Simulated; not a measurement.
# AsH2Se (quartet): wB97M-V, HSE06 over a scan of the distance As1–Se2, cc-pVDZ, part 3 of 3

Gaussian basis; cc-pVDZ, all electrons in the functionals.

**14. HSE06, 2.695 Å**

Input file in.yaml:

```yaml
crystal:
  periodic: [false, false, false]
  atoms:
    - {symbol: As, position_ang: [0.000118, -0.331897, 0.267372]}
    - {symbol: Se, position_ang: [0.000093, -0.300338, -2.427485]}
    - {symbol: H, position_ang: [0.000051, 1.182196, 0.357426]}
    - {symbol: H, position_ang: [-0.000263, -0.549962, 1.802686]}
basis:
  gaussian: {orbitals: cc-pVDZ}
magnetization: {spin_polarized: true, initial_magnetization: 3}
hamiltonian: {xc: {name: HSE06}}
```

The run is started by

```bash
$ dft run in.yaml --threads 1 --pin off --events-out ev --progress --plain --max-ram 2393MiB
```

The program printed, cut to the lines that bear on the results:

```text
Functional definition: HSE06
  name "HSE06"
  cite "Heyd, Scuseria & Ernzerhof, J. Chem. Phys. 118, 8207 (2003) doi:10.1063/1.1564060"
  cite "Krukau, Vydrov, Izmaylov & Scuseria, J. Chem. Phys. 125, 224106 (2006) doi:10.1063/1.2404663"
  cite "Heyd & Scuseria, J. Chem. Phys. 120, 7274 (2004) doi:10.1063/1.1668634"
  cite "Ernzerhof & Perdew, J. Chem. Phys. 109, 3313 (1998) doi:10.1063/1.476928"
[...]
744 factors; integrals over basis functions are off by at most 1.2e-3 eV
54 factors; integrals over basis functions are off by at most 4.8e-7 eV
[...]
mean field -126204.25993193 eV, -4637.9210081786 hartree, gradient 1.3e-5 eV, S^2 3.759423; 5 other end points of the search recorded, 0 dependent functions left out
reference -126204.25995877 eV, -4637.9210091651 hartree; 36, 33 occupied and 28, 31 virtual orbitals, 744 factors
Total energy: -126204.25995877 eV, -4637.9210091651 hartree
```

It took 9 s on 1 thread of Arm Neoverse V2, shared host.

From the report: ⟨S²⟩ of the determinant 3.759 (pure quartet: 3.75).

**15. HSE06, 2.891 Å**

Input file in.yaml:

```yaml
crystal:
  periodic: [false, false, false]
  atoms:
    - {symbol: As, position_ang: [0.000119, -0.332470, 0.316358]}
    - {symbol: Se, position_ang: [0.000092, -0.298617, -2.574443]}
    - {symbol: H, position_ang: [0.000052, 1.181623, 0.406412]}
    - {symbol: H, position_ang: [-0.000262, -0.550535, 1.851672]}
basis:
  gaussian: {orbitals: cc-pVDZ}
magnetization: {spin_polarized: true, initial_magnetization: 3}
hamiltonian: {xc: {name: HSE06}}
```

The command is unchanged.

The program printed, cut to the lines that bear on the results:

```text
Functional definition: HSE06
  name "HSE06"
  cite "Heyd, Scuseria & Ernzerhof, J. Chem. Phys. 118, 8207 (2003) doi:10.1063/1.1564060"
  cite "Krukau, Vydrov, Izmaylov & Scuseria, J. Chem. Phys. 125, 224106 (2006) doi:10.1063/1.2404663"
  cite "Heyd & Scuseria, J. Chem. Phys. 120, 7274 (2004) doi:10.1063/1.1668634"
  cite "Ernzerhof & Perdew, J. Chem. Phys. 109, 3313 (1998) doi:10.1063/1.476928"
[...]
744 factors; integrals over basis functions are off by at most 1.2e-3 eV
54 factors; integrals over basis functions are off by at most 4.8e-7 eV
[...]
mean field -126204.24355117 eV, -4637.9204061969 hartree, gradient 4.6e-6 eV, S^2 3.758600; 6 other end points of the search recorded, 0 dependent functions left out
reference -126204.24357822 eV, -4637.9204071907 hartree; 36, 33 occupied and 28, 31 virtual orbitals, 744 factors
Total energy: -126204.24357822 eV, -4637.9204071907 hartree
```

Wall time 14 s (1 thread of Arm Neoverse V2, shared host).

From the report: ⟨S²⟩ of the determinant 3.759 (pure quartet: 3.75).

From 2.695 Å: +0.016 eV.

**16. HSE06, 3.286 Å**

Input file in.yaml:

```yaml
crystal:
  periodic: [false, false, false]
  atoms:
    - {symbol: As, position_ang: [0.000120, -0.333627, 0.415102]}
    - {symbol: Se, position_ang: [0.000089, -0.295148, -2.870673]}
    - {symbol: H, position_ang: [0.000053, 1.180466, 0.505156]}
    - {symbol: H, position_ang: [-0.000261, -0.551692, 1.950416]}
basis:
  gaussian: {orbitals: cc-pVDZ}
magnetization: {spin_polarized: true, initial_magnetization: 3}
hamiltonian: {xc: {name: HSE06}}
```

Same command.

The program printed, cut to the lines that bear on the results:

```text
Functional definition: HSE06
  name "HSE06"
  cite "Heyd, Scuseria & Ernzerhof, J. Chem. Phys. 118, 8207 (2003) doi:10.1063/1.1564060"
  cite "Krukau, Vydrov, Izmaylov & Scuseria, J. Chem. Phys. 125, 224106 (2006) doi:10.1063/1.2404663"
  cite "Heyd & Scuseria, J. Chem. Phys. 120, 7274 (2004) doi:10.1063/1.1668634"
  cite "Ernzerhof & Perdew, J. Chem. Phys. 109, 3313 (1998) doi:10.1063/1.476928"
[...]
744 factors; integrals over basis functions are off by at most 1.2e-3 eV
54 factors; integrals over basis functions are off by at most 4.9e-7 eV
[...]
mean field -126204.17473336 eV, -4637.9178771888 hartree, gradient 8.4e-6 eV, S^2 3.756906; 5 other end points of the search recorded, 0 dependent functions left out
reference -126204.17476168 eV, -4637.9178782296 hartree; 36, 33 occupied and 28, 31 virtual orbitals, 744 factors
Total energy: -126204.17476168 eV, -4637.9178782296 hartree
```

Wall time 15 s (1 thread of Arm Neoverse V2, shared host).

From the report: ⟨S²⟩ of the determinant 3.757 (pure quartet: 3.75).

From 2.695 Å: +0.085 eV.

**17. HSE06, 3.803 Å**

Input file in.yaml:

```yaml
crystal:
  periodic: [false, false, false]
  atoms:
    - {symbol: As, position_ang: [0.000121, -0.335140, 0.544343]}
    - {symbol: Se, position_ang: [0.000086, -0.290607, -3.258396]}
    - {symbol: H, position_ang: [0.000054, 1.178953, 0.634397]}
    - {symbol: H, position_ang: [-0.000260, -0.553205, 2.079657]}
basis:
  gaussian: {orbitals: cc-pVDZ}
magnetization: {spin_polarized: true, initial_magnetization: 3}
hamiltonian: {xc: {name: HSE06}}
```

Same command.

The program printed, cut to the lines that bear on the results:

```text
Functional definition: HSE06
  name "HSE06"
  cite "Heyd, Scuseria & Ernzerhof, J. Chem. Phys. 118, 8207 (2003) doi:10.1063/1.1564060"
  cite "Krukau, Vydrov, Izmaylov & Scuseria, J. Chem. Phys. 125, 224106 (2006) doi:10.1063/1.2404663"
  cite "Heyd & Scuseria, J. Chem. Phys. 120, 7274 (2004) doi:10.1063/1.1668634"
  cite "Ernzerhof & Perdew, J. Chem. Phys. 109, 3313 (1998) doi:10.1063/1.476928"
[...]
746 factors; integrals over basis functions are off by at most 1.2e-3 eV
54 factors; integrals over basis functions are off by at most 5.4e-7 eV
[...]
mean field -126204.12139179 eV, -4637.9159169223 hartree, gradient 8.3e-6 eV, S^2 3.756436; 7 other end points of the search recorded, 0 dependent functions left out
reference -126204.12142119 eV, -4637.9159180028 hartree; 36, 33 occupied and 28, 31 virtual orbitals, 746 factors
Total energy: -126204.12142119 eV, -4637.9159180028 hartree
```

Wall time 24 s (1 thread of Arm Neoverse V2, shared host).

From the report: ⟨S²⟩ of the determinant 3.756 (pure quartet: 3.75).

From 2.695 Å: +0.139 eV.

**18. HSE06, 4.377 Å**

Input file in.yaml:

```yaml
crystal:
  periodic: [false, false, false]
  atoms:
    - {symbol: As, position_ang: [0.000122, -0.336821, 0.687833]}
    - {symbol: Se, position_ang: [0.000082, -0.285566, -3.688867]}
    - {symbol: H, position_ang: [0.000055, 1.177272, 0.777887]}
    - {symbol: H, position_ang: [-0.000259, -0.554886, 2.223147]}
basis:
  gaussian: {orbitals: cc-pVDZ}
magnetization: {spin_polarized: true, initial_magnetization: 3}
hamiltonian: {xc: {name: HSE06}}
```

Same command.

The program printed, cut to the lines that bear on the results:

```text
Functional definition: HSE06
  name "HSE06"
  cite "Heyd, Scuseria & Ernzerhof, J. Chem. Phys. 118, 8207 (2003) doi:10.1063/1.1564060"
  cite "Krukau, Vydrov, Izmaylov & Scuseria, J. Chem. Phys. 125, 224106 (2006) doi:10.1063/1.2404663"
  cite "Heyd & Scuseria, J. Chem. Phys. 120, 7274 (2004) doi:10.1063/1.1668634"
  cite "Ernzerhof & Perdew, J. Chem. Phys. 109, 3313 (1998) doi:10.1063/1.476928"
[...]
745 factors; integrals over basis functions are off by at most 1.2e-3 eV
56 factors; integrals over basis functions are off by at most 7.7e-7 eV
[...]
mean field -126204.08979569 eV, -4637.9147557872 hartree, gradient 9.4e-6 eV, S^2 3.756469; 6 other end points of the search recorded, 0 dependent functions left out
reference -126204.08982621 eV, -4637.9147569086 hartree; 36, 33 occupied and 28, 31 virtual orbitals, 745 factors
Total energy: -126204.08982621 eV, -4637.9147569086 hartree
```

Run time: 18 s. Hardware: 1 thread of Arm Neoverse V2, shared host.

From the report: ⟨S²⟩ of the determinant 3.756 (pure quartet: 3.75).

From 2.695 Å: +0.170 eV.

**19. HSE06, 5.024 Å**

Input file in.yaml:

```yaml
crystal:
  periodic: [false, false, false]
  atoms:
    - {symbol: As, position_ang: [0.000124, -0.338715, 0.849572]}
    - {symbol: Se, position_ang: [0.000077, -0.279884, -4.174084]}
    - {symbol: H, position_ang: [0.000057, 1.175378, 0.939626]}
    - {symbol: H, position_ang: [-0.000257, -0.556780, 2.384886]}
basis:
  gaussian: {orbitals: cc-pVDZ}
magnetization: {spin_polarized: true, initial_magnetization: 3}
hamiltonian: {xc: {name: HSE06}}
```

The command is unchanged.

The program printed, cut to the lines that bear on the results:

```text
Functional definition: HSE06
  name "HSE06"
  cite "Heyd, Scuseria & Ernzerhof, J. Chem. Phys. 118, 8207 (2003) doi:10.1063/1.1564060"
  cite "Krukau, Vydrov, Izmaylov & Scuseria, J. Chem. Phys. 125, 224106 (2006) doi:10.1063/1.2404663"
  cite "Heyd & Scuseria, J. Chem. Phys. 120, 7274 (2004) doi:10.1063/1.1668634"
  cite "Ernzerhof & Perdew, J. Chem. Phys. 109, 3313 (1998) doi:10.1063/1.476928"
[...]
743 factors; integrals over basis functions are off by at most 1.2e-3 eV
58 factors; integrals over basis functions are off by at most 5.0e-7 eV
[...]
mean field -126204.07213578 eV, -4637.9141067975 hartree, gradient 1.7e-6 eV, S^2 3.756469; 7 other end points of the search recorded, 0 dependent functions left out
reference -126204.07216767 eV, -4637.9141079694 hartree; 36, 33 occupied and 28, 31 virtual orbitals, 743 factors
Total energy: -126204.07216767 eV, -4637.9141079694 hartree
```

Run time: 21 s. Hardware: 1 thread of Arm Neoverse V2, shared host.

From the report: ⟨S²⟩ of the determinant 3.756 (pure quartet: 3.75).

From 2.695 Å: +0.188 eV.

**20. HSE06, 5.783 Å**

Input file in.yaml:

```yaml
crystal:
  periodic: [false, false, false]
  atoms:
    - {symbol: As, position_ang: [0.000125, -0.340937, 1.039309]}
    - {symbol: Se, position_ang: [0.000072, -0.273218, -4.743295]}
    - {symbol: H, position_ang: [0.000058, 1.173156, 1.129363]}
    - {symbol: H, position_ang: [-0.000256, -0.559002, 2.574623]}
basis:
  gaussian: {orbitals: cc-pVDZ}
magnetization: {spin_polarized: true, initial_magnetization: 3}
hamiltonian: {xc: {name: HSE06}}
```

The command is unchanged.

The program printed, cut to the lines that bear on the results:

```text
Functional definition: HSE06
  name "HSE06"
  cite "Heyd, Scuseria & Ernzerhof, J. Chem. Phys. 118, 8207 (2003) doi:10.1063/1.1564060"
  cite "Krukau, Vydrov, Izmaylov & Scuseria, J. Chem. Phys. 125, 224106 (2006) doi:10.1063/1.2404663"
  cite "Heyd & Scuseria, J. Chem. Phys. 120, 7274 (2004) doi:10.1063/1.1668634"
  cite "Ernzerhof & Perdew, J. Chem. Phys. 109, 3313 (1998) doi:10.1063/1.476928"
[...]
742 factors; integrals over basis functions are off by at most 1.2e-3 eV
59 factors; integrals over basis functions are off by at most 5.6e-7 eV
[...]
mean field -126204.06315376 eV, -4637.9137767141 hartree, gradient 9.9e-6 eV, S^2 3.756463; 7 other end points of the search recorded, 0 dependent functions left out
reference -126204.06318834 eV, -4637.9137779851 hartree; 36, 33 occupied and 28, 31 virtual orbitals, 742 factors
Total energy: -126204.06318834 eV, -4637.9137779851 hartree
```

Wall time 22 s (1 thread of Arm Neoverse V2, shared host).

From the report: ⟨S²⟩ of the determinant 3.756 (pure quartet: 3.75).

From 2.695 Å: +0.197 eV.

**21. HSE06, 7.369 Å**

Input file in.yaml:

```yaml
crystal:
  periodic: [false, false, false]
  atoms:
    - {symbol: As, position_ang: [0.000129, -0.345580, 1.435782]}
    - {symbol: Se, position_ang: [0.000061, -0.259289, -5.932713]}
    - {symbol: H, position_ang: [0.000062, 1.168513, 1.525836]}
    - {symbol: H, position_ang: [-0.000252, -0.563645, 2.971096]}
basis:
  gaussian: {orbitals: cc-pVDZ}
magnetization: {spin_polarized: true, initial_magnetization: 3}
hamiltonian: {xc: {name: HSE06}}
```

Launched as before.

The program printed, cut to the lines that bear on the results:

```text
Functional definition: HSE06
  name "HSE06"
  cite "Heyd, Scuseria & Ernzerhof, J. Chem. Phys. 118, 8207 (2003) doi:10.1063/1.1564060"
  cite "Krukau, Vydrov, Izmaylov & Scuseria, J. Chem. Phys. 125, 224106 (2006) doi:10.1063/1.2404663"
  cite "Heyd & Scuseria, J. Chem. Phys. 120, 7274 (2004) doi:10.1063/1.1668634"
  cite "Ernzerhof & Perdew, J. Chem. Phys. 109, 3313 (1998) doi:10.1063/1.476928"
[...]
742 factors; integrals over basis functions are off by at most 1.2e-3 eV
61 factors; integrals over basis functions are off by at most 5.2e-7 eV
[...]
mean field -126204.05971374 eV, -4637.9136502957 hartree, gradient 5.9e-6 eV, S^2 3.756462; 7 other end points of the search recorded, 0 dependent functions left out
reference -126204.05975159 eV, -4637.9136516869 hartree; 36, 33 occupied and 28, 31 virtual orbitals, 742 factors
Total energy: -126204.05975159 eV, -4637.9136516869 hartree
```

Wall time 22 s (1 thread of Arm Neoverse V2, shared host).

From the report: ⟨S²⟩ of the determinant 3.756 (pure quartet: 3.75).

From 2.695 Å: +0.200 eV.

**22. HSE06, 9.267 Å**

Input file in.yaml:

```yaml
crystal:
  periodic: [false, false, false]
  atoms:
    - {symbol: As, position_ang: [0.000133, -0.351136, 1.910249]}
    - {symbol: Se, position_ang: [0.000048, -0.242619, -7.356115]}
    - {symbol: H, position_ang: [0.000066, 1.162957, 2.000303]}
    - {symbol: H, position_ang: [-0.000248, -0.569201, 3.445563]}
basis:
  gaussian: {orbitals: cc-pVDZ}
magnetization: {spin_polarized: true, initial_magnetization: 3}
hamiltonian: {xc: {name: HSE06}}
```

Launched as before.

The program printed, cut to the lines that bear on the results:

```text
Functional definition: HSE06
  name "HSE06"
  cite "Heyd, Scuseria & Ernzerhof, J. Chem. Phys. 118, 8207 (2003) doi:10.1063/1.1564060"
  cite "Krukau, Vydrov, Izmaylov & Scuseria, J. Chem. Phys. 125, 224106 (2006) doi:10.1063/1.2404663"
  cite "Heyd & Scuseria, J. Chem. Phys. 120, 7274 (2004) doi:10.1063/1.1668634"
  cite "Ernzerhof & Perdew, J. Chem. Phys. 109, 3313 (1998) doi:10.1063/1.476928"
[...]
742 factors; integrals over basis functions are off by at most 1.2e-3 eV
62 factors; integrals over basis functions are off by at most 5.6e-7 eV
[...]
mean field -126204.05920485 eV, -4637.9136315944 hartree, gradient 4.2e-6 eV, S^2 3.756461; 7 other end points of the search recorded, 0 dependent functions left out
reference -126204.05924405 eV, -4637.9136330352 hartree; 36, 33 occupied and 28, 31 virtual orbitals, 742 factors
Total energy: -126204.05924405 eV, -4637.9136330352 hartree
```

Run time: 29 s. Hardware: 1 thread of Arm Neoverse V2, shared host.

From the report: ⟨S²⟩ of the determinant 3.756 (pure quartet: 3.75).

From 2.695 Å: +0.201 eV.

**23. The comparison**

The yardstick is UCCSDT(Q), where the cluster series has nearly closed. It comes from earlier runs at the same points. Energies in eV, counted from 2.695 Å; blanks weren't run or aren't comparable.

```
    level  2.145 Å  2.443 Å  2.695 Å  2.891 Å  3.286 Å  3.803 Å  4.377 Å  5.024 Å  5.783 Å  7.369 Å  9.267 Å
UCCSDT(Q)    1.322    0.256    0.000   -0.085   -0.179   -0.225   -0.224   -0.213   -0.206   -0.202   -0.201
  wB97M-V    1.134    0.200    0.000   -0.056   -0.092   -0.076   -0.043   -0.020   -0.008   -0.002         
    HSE06    1.008    0.125    0.000    0.016    0.085    0.139    0.170    0.188    0.197    0.200    0.201
```

Largest miss and mean time a point (UCCSDT(Q) took 89 s a point; shared hosts):

| level | largest miss (eV) | where | time a point |
| --- | --- | --- | --- |
| wB97M-V | +0.200 | 7.369 Å | 68 s |
| HSE06 | +0.403 | 5.783 Å | 17 s |

**24. What came out**

What follows sums up all 3 parts.

```
                   quantity                value
span of the UCCSDT(Q) curve             1.547 eV
      largest miss, wB97M-V  +0.200 eV (7.369 Å)
        largest miss, HSE06  +0.403 eV (5.783 Å)
```

What this shows: Misses are known at 10 of 10 points at best, and only functionals with that many are ranked. HSE06 strays by up to 0.403 eV, at 5.783 Å. Functionals and the yardstick converge differently with the basis, so part of each miss in cc-pVDZ is the basis.
